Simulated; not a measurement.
# Zr3TiO8: properties of a relaxed candidate, part 4 of 4

Aim: for this structure of Zr3TiO8, compute bands, density of states and charges, tighten the relaxation and compute its phonons.

DFT PBE, scalar-relativistic, plane waves, PAW. Earlier steps stand in the parts before.

## 8. Phonons at the zone centre

The input, input.yaml:

```yaml
crystal:
  lattice:
    - [3.4143426008, -3.4228679286, 0.0]
    - [3.4143426008, 3.4228679286, 0.0]
    - [0.0, 0.0, 6.3901611999]
  atoms:
    - { symbol: Zr, position: [0.5, 0.5, 0.5] }
    - { symbol: Zr, position: [0.0, 0.0, 0.2450738288] }
    - { symbol: Zr, position: [0.0, 0.0, 0.7549261712] }
    - { symbol: Ti, position: [0.5, 0.5, 0.0] }
    - { symbol: O, position: [0.3103773593, 0.6896226407, 0.2365693194] }
    - { symbol: O, position: [0.3103773593, 0.6896226407, 0.7634306806] }
    - { symbol: O, position: [0.7955888225, 0.7955888225, 0.0] }
    - { symbol: O, position: [0.8058943122, 0.8058943122, 0.5] }
    - { symbol: O, position: [0.2044111775, 0.2044111775, 0.0] }
    - { symbol: O, position: [0.1941056878, 0.1941056878, 0.5] }
    - { symbol: O, position: [0.6896226407, 0.3103773593, 0.2365693194] }
    - { symbol: O, position: [0.6896226407, 0.3103773593, 0.7634306806] }
basis:
  ecutwfc: 420
kpoints:
  mp_grid: { grid: [6, 6, 4] }
hamiltonian:
  xc: pbe
scf:
  occupations: { method: fixed }
output:
  eigenvalues: true
phonons:
  method: dfpt
  dielectric: true
  rigid_motions: translations
```

Command:

```sh
> dft run input.yaml --threads 1 --pin off --max-ram 2560MiB --backend cpu --events-out ev --progress --plain --runs-dir out
```

What it wrote:

```text
Warning: RAYON_NUM_THREADS=1 ignored (pool sized by the plan → 1); use --threads N
Engine: dft, aarch64-unknown-linux-gnu
Pseudopotentials: kind: paw
Pseudopotential: Zr, paw, valence charge 12, recommended cutoff 420 eV (normal), Zr.paw
Pseudopotential: Ti, paw, valence charge 12, recommended cutoff 420 eV (normal), Ti.paw
Pseudopotential: O, paw, valence charge 6, recommended cutoff 420 eV (normal), O.paw
Functional definition: PBE
  parameter kappa = 0.804
  parameter beta = 0.06672455060314922
  exchange = pbe_x(kappa = kappa, mu = beta*pi^2/3)
  correlation = pbe_c(beta = beta)
Crystal: 12 atoms, lattice volume = 149.362 Å³
Basis set: ecut = 420 eV, 2905 PW (Γ), exchange–correlation on 72×72×90 points (8 copies of the dense FFT grid, shifted against one another)
Bands: 60, of which v1, the nominal top of the filled ones, is band 48 counted from 1 (47 counted from 0)
Symmetry: 8 space group operations
k-points: 76 of 144 (irreducible under 1 space group operation, time reversal used)
Non-local potential: Zr, projectors of the file, l = 0: 3, l = 1: 2, l = 2: 2, l = 3: 2
Non-local potential: Ti, projectors of the file, l = 0: 3, l = 1: 2, l = 2: 3, l = 3: 1
Non-local potential: O, projectors of the file, l = 0: 2, l = 1: 2, l = 2: 1
PAW form: soft (Blöchl's): semilocal exchange-correlation on the pseudo side does not see the compensation charge
PAW one-centre angular grid: Zr, 590 points (default); XC on 64 Gauss nodes
PAW one-centre angular grid: Ti, 590 points (default); XC on 64 Gauss nodes
PAW one-centre angular grid: O, 110 points (default); XC on 64 Gauss nodes
Initial density: superposition of atomic densities (neutral atoms: chi_scale 0, normalization atom), corrected by the library's trained network
Initial wavefunctions: pseudopotential atomic-orbital guess
Functional: x = pbe(κ = 0.804, μ = 0.2195149727645171), c = pbe(β = 0.06672455060314922)
SCF iter   1: F=—  HF=-19610.113242 eV  |F-HF|=—  |Δ(HF+E_count)|=         —  Δρ=2.39e-3  dr2=6.85e-3  ethr=1.77e-3  ⟨swp⟩=3.1  Hψ=15044  notcnv=0  defer=628
preconditioner: auto → Resta (q_TF=auto, 2.535 Å⁻¹)  ε∞=4.5  [insulator: Δε(μ)=2.559 eV  Ē_g=14.642 eV  n_scr=36 (ndim 8)  ℏωp=27.5 eV  f_vac=0.027  ε∞_Penn≈4.5]
SCF iter   2: F=—  HF=-19610.112271 eV  |F-HF|=—  |Δ(HF+E_count)|=   9.71e-4  Δρ=1.20e-3  dr2=1.31e-3  ethr=7.14e-6  ⟨swp⟩=2.0  Hψ=8976  notcnv=0  defer=756
SCF iter   3: F=—  HF=-19610.112539 eV  |F-HF|=—  |Δ(HF+E_count)|=   2.67e-4  Δρ=5.62e-4  dr2=3.94e-4  ethr=1.37e-6  ⟨swp⟩=2.0  Hψ=6093  notcnv=0  defer=759
SCF iter   4: F=—  HF=-19610.112628 eV  |F-HF|=—  |Δ(HF+E_count)|=   8.96e-5  Δρ=2.19e-4  dr2=8.35e-5  ethr=4.10e-7  ⟨swp⟩=2.0  Hψ=7507  notcnv=0  defer=748
SCF iter   5: F=—  HF=-19610.112626 eV  |F-HF|=—  |Δ(HF+E_count)|=   2.01e-6  Δρ=8.21e-5  dr2=8.79e-6  ethr=8.70e-8  ⟨swp⟩=2.0  Hψ=7574  notcnv=0  defer=599
SCF iter   6: F=—  HF=-19610.112632 eV  |F-HF|=—  |Δ(HF+E_count)|=   5.41e-6  Δρ=3.84e-5  dr2=1.96e-6  ethr=9.16e-9  ⟨swp⟩=2.0  Hψ=6425  notcnv=0  defer=476
SCF iter   7: F=—  HF=-19610.112630 eV  |F-HF|=—  |Δ(HF+E_count)|=   1.54e-6  Δρ=1.06e-5  dr2=1.31e-7  ethr=2.04e-9  ⟨swp⟩=2.0  Hψ=6285  notcnv=0  defer=476
SCF iter   8: F=—  HF=-19610.112630 eV  |F-HF|=—  |Δ(HF+E_count)|=   1.42e-7  Δρ=3.60e-6  dr2=1.72e-8  ethr=1.36e-10  ⟨swp⟩=2.0  Hψ=6186  notcnv=0  defer=476
SCF iter   9: F=—  HF=-19610.112630 eV  |F-HF|=—  |Δ(HF+E_count)|=   1.27e-8  Δρ=2.71e-6  dr2=1.04e-8  ethr=1.79e-11  ⟨swp⟩=2.0  Hψ=6510  notcnv=0  defer=476
SCF iter  10: F=—  HF=-19610.112630 eV  |F-HF|=—  |Δ(HF+E_count)|=  9.24e-10  Δρ=6.13e-7  dr2=5.37e-10  ethr=1.08e-11  ⟨swp⟩=2.0  Hψ=6285  notcnv=0  defer=476
SCF iter  11: F=-19610.112630 eV  HF=-19610.112630 eV  |F-HF|=1.09e-11  |Δ(HF+E_count)|=  5.17e-10  Δρ=1.12e-7  dr2=1.99e-11  ethr=1.00e-12  ⟨swp⟩=12.9  Hψ=26751  notcnv=0
SCF 1 converged in 11 iterations: F = -19610.112630 eV  dr2 = 1.99e-11
NSCF: frozen V_eff on 2 k-points
DFPT response loops at Γ: preconditioner auto → Resta (q_TF=auto, 2.535 Å⁻¹)  ε∞=4.8 (no band partly filled); β = 1.00, the filter's whole step (`scf.mixing.beta` (0.50) is not read by the response loops at its default; to damp them type it under 1.00, their step now; it binds the ground state too); Broyden in place of MSR1
the run's response loops start from zero, take more passes and end by a threshold: the memory limit or budget leaves too little room for the subspace of the ground state's own states beside the solves, or none could be made (phonons.method)
WARN: field response: ε∞, Z* and everything formed from them stand on the 6×6×4 k-mesh, whose period is 18.19 times the interband length at k = (0.0000, 0.0000, 0.0000), direct gap 2.605 eV, 14 or more, which is no proof that they serve; for the points inside a basis there was no room: the run's memory limit does not hold the making of the basis
```

It took 14 min on 1 thread of Arm Neoverse V2, shared host.

The run hit its time limit, so its numbers aren't used.

## 9. What came out

What follows sums up all 4 parts.

```
quantity                          value
     gap  2.55 eV, indirect on the path
```

In words: It has a gap of 2.55 eV, with the valence top at Γ and the conduction bottom at Y on the path. Of the projected weight, the top eV of the valence band is O 2p (96 %), and the lowest eV of the conduction band Ti 3d (73 %).
